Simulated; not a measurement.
**Cd2TeS under changes of volume**

One of the cells (31.059 Å³/atom); the others are scaled copies at fixed shape and fractional positions:

```
CELL_PARAMETERS angstrom
4.44222 0.00000 0.00000
-2.22111 3.84707 0.00000
0.00000 0.00000 7.26964
ATOMIC_POSITIONS crystal
Te 0.00000 0.00000 0.63004
Cd 0.00000 0.00000 0.02425
Cd 0.66667 0.33333 0.47354
S 0.66667 0.33333 0.12016
```

The cell comes from a database or a generator and needn't be the stable form of this composition.

* Program: an electronic-structure code
* Functional: PBEsol
* Potentials or basis: all-electron LAPW, scalar-relativistic
* Basis error allowed: 0.001 eV/atom
* k mesh: 7 × 7 × 4
* Occupations: fermi-dirac, width 0.05 eV
* Spin: no spin polarisation

```csv
volume (Å³/atom),energy over the lowest point (meV/atom),pressure (GPa),largest force (eV/Å)
29.195,0.00,0.1,0.055
29.816,1.63,-0.9,0.041
30.437,6.92,-1.8,0.049
31.059,15.44,-2.6,0.080
31.680,26.83,-3.3,0.109
32.301,?,?,?
32.922,56.95,-4.4,0.161
```

Question: What does the run at 32.301 Å³/atom give?

Answer: Energy over the lowest point 40.78 meV/atom; pressure -3.9 GPa; largest force 0.136 eV/Å.

Worked out: A Birch-Murnaghan fit of order 3 (a polynomial in V^(-2/3)) to the other rows has its minimum at 29.25 Å³/atom with B0 = V·E''(V) = 49 GPa and B' = 4.6 at fixed shape and positions, which overstates the stiffness. It gives 40.76 meV/atom at 32.301 Å³/atom, against the run's 40.78, and -dE/dV = -3.9 GPa, against -3.9.

Energies are extrapolated to zero smearing.

Timing: 7 timed runs behind this (PBEsol single point; inputs of 4 atoms) took 31 to 35 s of wall time each (median 33 s), on 2 threads of Arm Neoverse V2. Launch command: `dft run input.yaml --threads 2 --pin off --max-ram 8192MiB --backend cpu --events-out ev --progress --plain --runs-dir out`. The hosts were shared, and the program was a development build.
